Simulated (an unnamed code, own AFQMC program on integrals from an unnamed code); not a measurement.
# Ge2H3 (doublet): AFQMC on the coupled-cluster ladder at scale of all distances = 1.725, cc-pVDZ

Aim: compute Ge2H3 (doublet) with auxiliary-field quantum Monte Carlo on the same integrals as coupled cluster, and set the energies side by side.

The runs use the unnamed code, Gaussian basis, and an in-house AFQMC program on its integrals; all values are calculated; cc-pVDZ, frozen cores.

Plan: PBE (unrestricted); r2SCAN (unrestricted); PBE0 (unrestricted); B3LYP (unrestricted); B2PLYP (unrestricted); CCSD(T) on UHF; Phaseless AFQMC, CISD trial on UHF.

4 further runs of the same task are left out: 4 that didn't finish.

## 1. The geometry

The geometry derives from a PBE0/def2-TZVP stationary point (not a proven minimum). All distances are scaled together. No spin-orbit coupling is included. The filled d shell of Ge may be among the frozen orbitals whatever the setting's name suggests; the logs give the count.

5 atoms, charge 0, spin multiplicity 2.

Atoms are counted from 1 here; the program's logs count them from 0.

No contacts short enough for the rule that draws bonds.

## 2. PBE (unrestricted)

The input, in.yaml:

```yaml
crystal:
  periodic: [false, false, false]
  atoms:
    - {symbol: Ge, position_ang: [-0.003432, 0.000001, 2.082936]}
    - {symbol: Ge, position_ang: [-0.002383, -0.000001, -2.210668]}
    - {symbol: H, position_ang: [2.587901, -0.000023, 2.739571]}
    - {symbol: H, position_ang: [-1.084417, 2.145007, 3.232899]}
    - {symbol: H, position_ang: [-1.084456, -2.144985, 3.232900]}
basis:
  gaussian: {orbitals: cc-pVDZ}
magnetization: {spin_polarized: true, initial_magnetization: 1}
hamiltonian: {xc: {name: PBE}}
output: {orbitals: {seedname: orbitals}}
```

Command:

```console
$ dft run in.yaml --threads 1 --pin off --events-out ev --progress --plain --max-ram 1382MiB
```

The log of the run:

```text
Functional definition: PBE
  name "PBE"
  cite "Perdew, Burke & Ernzerhof, Phys. Rev. Lett. 77, 3865 (1996) doi:10.1103/PhysRevLett.77.3865"
  parent pbe
  parameter kappa = 0.804
  parameter beta = 0.06672455060314922
  exchange = pbe_x(kappa = kappa, mu = beta*pi^2/3)
  correlation = pbe_c(beta = beta)
790 factors; integrals over basis functions are off by at most 7.4e-4 eV
mean field evaluation 1: about -113045.2204 eV, gradient 2.2e1 eV
mean field evaluation 2: about -112936.8129 eV, gradient 6.7e1 eV
mean field evaluation 4: about -113033.1693 eV, gradient 3.8e1 eV
mean field evaluation 8: about -113055.2820 eV, gradient 1.8e0 eV
mean field evaluation 16: about -113055.9608 eV, gradient 2.4e-2 eV
mean field evaluation 32: about -113055.9628 eV, gradient 1.0e-1 eV
mean field evaluation 64: about -113055.8974 eV, gradient 5.1e-1 eV
mean field evaluation 96: about -113055.5349 eV, gradient 4.0e0 eV
mean field evaluation 128: about -113055.0068 eV, gradient 3.8e0 eV
mean field evaluation 160: about -113052.9925 eV, gradient 1.1e1 eV
mean field evaluation 192: about -113055.9532 eV, gradient 3.2e-1 eV
mean field evaluation 224: about -113056.2133 eV, gradient 1.7e-2 eV
mean field evaluation 256: about -113055.4033 eV, gradient 3.7e0 eV
mean field -113056.21369249 eV, -4154.7392209449 hartree, gradient 2.3e-6 eV, S^2 1.771278; 18 other end points of the search recorded, 0 dependent functions left out
reference -113056.21374265 eV, -4154.7392227884 hartree; 34, 33 occupied and 35, 36 virtual orbitals, 790 factors
Total energy: -113056.21374265 eV, -4154.7392227884 hartree
```

Wall time 20 s (1 thread of AMD EPYC 9R45 (Zen 5), shared host).

From the report: ⟨S²⟩ of the determinant 1.771 (pure doublet: 0.75). The determinant is far from a pure spin state, so its energy mixes those of several spin states (harmless only where they are near-degenerate, as at dissociation).

## 3. r2SCAN (unrestricted)

Changes to in.yaml since step 2:

```diff
@@ -11,3 +11,2 @@
 magnetization: {spin_polarized: true, initial_magnetization: 1}
-hamiltonian: {xc: {name: PBE}}
-output: {orbitals: {seedname: orbitals}}
+hamiltonian: {xc: {name: r2SCAN}}
```

Launched as before.

The log of the run:

```text
Functional definition: r2SCAN
  name "r2SCAN"
  cite "Furness, Kaplan, Ning, Perdew & Sun, J. Phys. Chem. Lett. 11, 8208 (2020) doi:10.1021/acs.jpclett.0c02405"
  cite "Furness, Kaplan, Ning, Perdew & Sun, J. Phys. Chem. Lett. 11, 9248 (2020) doi:10.1021/acs.jpclett.0c03077"
  parent r2scan
  parameter k0 = 0.174
  parameter k1 = 0.065
  parameter a1 = 4.9479
  exchange = r2scan_x(k0 = k0, k1 = k1, a1 = a1)
  correlation = r2scan_c
790 factors; integrals over basis functions are off by at most 7.4e-4 eV
mean field evaluation 1: about -113061.9897 eV, gradient 2.1e1 eV
mean field evaluation 2: about -112954.8769 eV, gradient 6.6e1 eV
mean field evaluation 4: about -113017.3089 eV, gradient 5.5e1 eV
mean field evaluation 8: about -113071.5962 eV, gradient 2.7e0 eV
mean field evaluation 16: about -113072.2194 eV, gradient 4.6e-2 eV
mean field evaluation 32: about -113072.2200 eV, gradient 8.2e-3 eV
mean field evaluation 64: about -113072.0271 eV, gradient 1.3e0 eV
mean field evaluation 96: about -113072.0735 eV, gradient 1.5e-2 eV
mean field evaluation 128: about -113072.0875 eV, gradient 1.3e-2 eV
mean field evaluation 160: about -113072.0908 eV, gradient 1.6e-4 eV
mean field evaluation 192: about -113070.1641 eV, gradient 5.1e-2 eV
mean field evaluation 224: about -113070.6570 eV, gradient 6.0e-1 eV
mean field evaluation 256: about -113071.5594 eV, gradient 2.3e0 eV
mean field evaluation 288: about -113070.2056 eV, gradient 4.0e-1 eV
mean field evaluation 320: about -113072.4444 eV, gradient 1.6e-4 eV
mean field evaluation 352: about -113072.4429 eV, gradient 2.8e-2 eV
mean field evaluation 384: about -113071.3527 eV, gradient 3.6e0 eV
mean field evaluation 416: about -113068.8110 eV, gradient 5.8e0 eV
mean field evaluation 448: about -113072.3502 eV, gradient 6.2e-1 eV
mean field evaluation 480: about -113072.4344 eV, gradient 6.8e-1 eV
mean field -113072.44444156 eV, -4155.3356899716 hartree, gradient 7.4e-7 eV, S^2 2.382172; 23 other end points of the search recorded, 0 dependent functions left out
reference -113072.44445696 eV, -4155.3356905378 hartree; 34, 33 occupied and 35, 36 virtual orbitals, 790 factors
Total energy: -113072.44445696 eV, -4155.3356905378 hartree
```

It took 1.7 min on 1 thread of AMD EPYC 9R45 (Zen 5), shared host.

From the report: ⟨S²⟩ of the determinant 2.382 (pure doublet: 0.75). The determinant is far from a pure spin state, so its energy mixes those of several spin states (harmless only where they are near-degenerate, as at dissociation).

## 4. PBE0 (unrestricted)

Changes to in.yaml since step 3:

```diff
@@ -11,2 +11,3 @@
 magnetization: {spin_polarized: true, initial_magnetization: 1}
-hamiltonian: {xc: {name: r2SCAN}}
+hamiltonian: {xc: {name: PBE0}}
+output: {orbitals: {seedname: orbitals}}
```

Launched as before.

The log of the run:

```text
Functional definition: PBE0
  name "PBE0"
  cite "Adamo & Barone, J. Chem. Phys. 110, 6158 (1999) doi:10.1063/1.478522"
  cite "Perdew, Burke & Ernzerhof, Phys. Rev. Lett. 77, 3865 (1996) doi:10.1103/PhysRevLett.77.3865"
  parent pbe
  parameter a = 0.25
  parameter kappa = 0.804
  parameter beta = 0.06672455060314922
  exchange = (1 - a)*pbe_x(kappa = kappa, mu = beta*pi^2/3) + a*exact_x
  correlation = pbe_c(beta = beta)
790 factors; integrals over basis functions are off by at most 7.4e-4 eV
mean field evaluation 1: about -113048.9972 eV, gradient 1.9e1 eV
mean field evaluation 2: about -112946.9125 eV, gradient 6.3e1 eV
mean field evaluation 4: about -113048.7678 eV, gradient 2.4e1 eV
mean field evaluation 8: about -113057.9795 eV, gradient 2.0e0 eV
mean field evaluation 16: about -113058.3650 eV, gradient 6.1e-2 eV
mean field evaluation 32: about -113058.3656 eV, gradient 6.8e-3 eV
mean field evaluation 64: about -113058.2960 eV, gradient 4.5e-1 eV
mean field evaluation 96: about -113058.3133 eV, gradient 2.5e-1 eV
mean field evaluation 128: about -113058.3231 eV, gradient 1.3e-4 eV
mean field evaluation 160: about -113057.9072 eV, gradient 4.8e-4 eV
mean field evaluation 192: about -113058.2984 eV, gradient 1.1e-1 eV
mean field evaluation 224: about -113058.0403 eV, gradient 2.7e-2 eV
mean field evaluation 256: about -113052.1739 eV, gradient 9.6e0 eV
mean field evaluation 288: about -113058.3624 eV, gradient 2.1e-1 eV
mean field evaluation 320: about -113058.2209 eV, gradient 1.4e0 eV
mean field evaluation 352: about -113057.8453 eV, gradient 7.1e-1 eV
mean field evaluation 384: about -113052.8187 eV, gradient 9.0e0 eV
mean field evaluation 416: about -113058.1196 eV, gradient 3.3e0 eV
mean field evaluation 448: about -113058.0167 eV, gradient 9.4e-1 eV
mean field -113058.63829818 eV, -4154.8283235605 hartree, gradient 1.8e-6 eV, S^2 2.340304; 27 other end points of the search recorded, 0 dependent functions left out
reference -113058.63833686 eV, -4154.8283249821 hartree; 34, 33 occupied and 35, 36 virtual orbitals, 790 factors
Total energy: -113058.63833686 eV, -4154.8283249821 hartree
```

Wall time 52 s (1 thread of AMD EPYC 9R45 (Zen 5), shared host); peak memory 0.28 GiB.

From the report: ⟨S²⟩ of the determinant 2.340 (pure doublet: 0.75). The determinant is far from a pure spin state, so its energy mixes those of several spin states (harmless only where they are near-degenerate, as at dissociation).

## 5. B3LYP (unrestricted)

Changes to in.yaml since step 4:

```diff
@@ -11,3 +11,2 @@
 magnetization: {spin_polarized: true, initial_magnetization: 1}
-hamiltonian: {xc: {name: PBE0}}
-output: {orbitals: {seedname: orbitals}}
+hamiltonian: {xc: {name: B3LYP}}
```

The command is unchanged.

The log of the run:

```text
Functional definition: B3LYP
  name "B3LYP"
  cite "Stephens, Devlin, Chabalowski & Frisch, J. Phys. Chem. 98, 11623 (1994) doi:10.1021/j100096a001"
  cite "Becke, Phys. Rev. A 38, 3098 (1988) doi:10.1103/PhysRevA.38.3098"
  cite "Lee, Yang & Parr, Phys. Rev. B 37, 785 (1988) doi:10.1103/PhysRevB.37.785"
  cite "Vosko, Wilk & Nusair, Can. J. Phys. 58, 1200 (1980) doi:10.1139/p80-159"
  parameter a0 = 0.2
  parameter ax = 0.72
  parameter ac = 0.81
  exchange = (1 - a0 - ax)*slater_x + ax*b88_x + a0*exact_x
  correlation = (1 - ac)*vwn_rpa_c + ac*lyp_c
790 factors; integrals over basis functions are off by at most 7.4e-4 eV
mean field evaluation 1: about -113066.0460 eV, gradient 2.0e1 eV
mean field evaluation 2: about -112962.4410 eV, gradient 6.4e1 eV
mean field evaluation 4: about -113063.4116 eV, gradient 2.8e1 eV
mean field evaluation 8: about -113075.2795 eV, gradient 1.3e0 eV
mean field evaluation 16: about -113075.9174 eV, gradient 4.7e-2 eV
mean field evaluation 32: about -113075.9177 eV, gradient 7.4e-3 eV
mean field evaluation 64: about -113075.6968 eV, gradient 9.0e-1 eV
mean field evaluation 96: about -113076.1146 eV, gradient 2.7e-6 eV
mean field evaluation 128: about -113076.1113 eV, gradient 5.5e-2 eV
mean field evaluation 160: about -113076.1146 eV, gradient 2.8e-6 eV
mean field evaluation 192: about -113075.9204 eV, gradient 6.2e-5 eV
mean field evaluation 224: about -113076.0205 eV, gradient 6.7e-1 eV
mean field -113076.11459539 eV, -4155.4705656372 hartree, gradient 2.0e-6 eV, S^2 2.088332; 15 other end points of the search recorded, 0 dependent functions left out
reference -113076.11492135 eV, -4155.4705776160 hartree; 34, 33 occupied and 35, 36 virtual orbitals, 790 factors
Total energy: -113076.11492135 eV, -4155.4705776160 hartree
```

Run time: 26 s. Hardware: 1 thread of AMD EPYC 9R45 (Zen 5), shared host; peak memory 0.27 GiB.

From the report: ⟨S²⟩ of the determinant 2.088 (pure doublet: 0.75). The determinant is far from a pure spin state, so its energy mixes those of several spin states (harmless only where they are near-degenerate, as at dissociation).

## 6. B2PLYP (unrestricted)

Changes to in.yaml since step 5:

```diff
@@ -11,2 +11,3 @@
 magnetization: {spin_polarized: true, initial_magnetization: 1}
-hamiltonian: {xc: {name: B3LYP}}
+hamiltonian: {xc: {name: B2PLYP}}
+correlation: {electrons: outside_noble_gas}
```

Launched as before.

The log of the run:

```text
Functional definition: B2PLYP
  name "B2PLYP"
  cite "Grimme, J. Chem. Phys. 124, 034108 (2006) doi:10.1063/1.2148954"
  cite "Becke, Phys. Rev. A 38, 3098 (1988) doi:10.1103/PhysRevA.38.3098"
  cite "Lee, Yang & Parr, Phys. Rev. B 37, 785 (1988) doi:10.1103/PhysRevB.37.785"
  parameter a = 0.53
  parameter c = 0.27
  exchange = (1 - a)*b88_x + a*exact_x
  correlation = (1 - c)*lyp_c + c*(mp2_os + mp2_ss)
790 factors; integrals over basis functions are off by at most 7.4e-4 eV
mean field evaluation 1: about -113039.6281 eV, gradient 1.7e1 eV
mean field evaluation 2: about -113039.6300 eV, gradient 1.7e1 eV
mean field evaluation 4: about -113044.1785 eV, gradient 1.4e1 eV
mean field evaluation 8: about -113047.0250 eV, gradient 8.7e-1 eV
mean field evaluation 16: about -113049.1018 eV, gradient 2.0e-3 eV
mean field evaluation 32: about -113049.1033 eV, gradient 1.7e-2 eV
mean field evaluation 64: about -113048.7995 eV, gradient 2.1e-2 eV
mean field evaluation 96: about -113048.7897 eV, gradient 3.9e-2 eV
mean field evaluation 128: about -113040.5130 eV, gradient 1.3e1 eV
mean field evaluation 160: about -113040.3885 eV, gradient 1.3e1 eV
mean field evaluation 192: about -113048.0200 eV, gradient 6.5e-2 eV
mean field evaluation 224: about -113047.6258 eV, gradient 5.2e0 eV
mean field evaluation 256: about -113048.6783 eV, gradient 2.5e0 eV
mean field evaluation 288: about -113048.5372 eV, gradient 2.4e-2 eV
mean field evaluation 320: about -113011.3496 eV, gradient 3.1e1 eV
mean field -113049.10421240 eV, -4154.4779523709 hartree, gradient 2.4e-10 eV, S^2 2.703195; 19 other end points of the search recorded, 0 dependent functions left out
28 core orbitals not correlated: weight in the atoms' cores, before any rotation towards them, 1.000 or more for the frozen orbitals, at most 0.000 for the correlated occupied ones
reference -113049.10441914 eV, -4154.4779599682 hartree; 6, 5 occupied and 35, 36 virtual orbitals, 790 factors
second order -3.76953030 eV of doubles, -0.00000000 eV of singles
Total energy: -113050.12219232 eV, -4154.5153624427 hartree
```

Run time: 41 s. Hardware: 1 thread of AMD EPYC 9R45 (Zen 5), shared host; peak memory 0.34 GiB.

From the report: ⟨S²⟩ of the determinant 2.703 (pure doublet: 0.75). The determinant is far from a pure spin state, so its energy mixes those of several spin states (harmless only where they are near-degenerate, as at dissociation).

(Continued in part 2 of 2.)
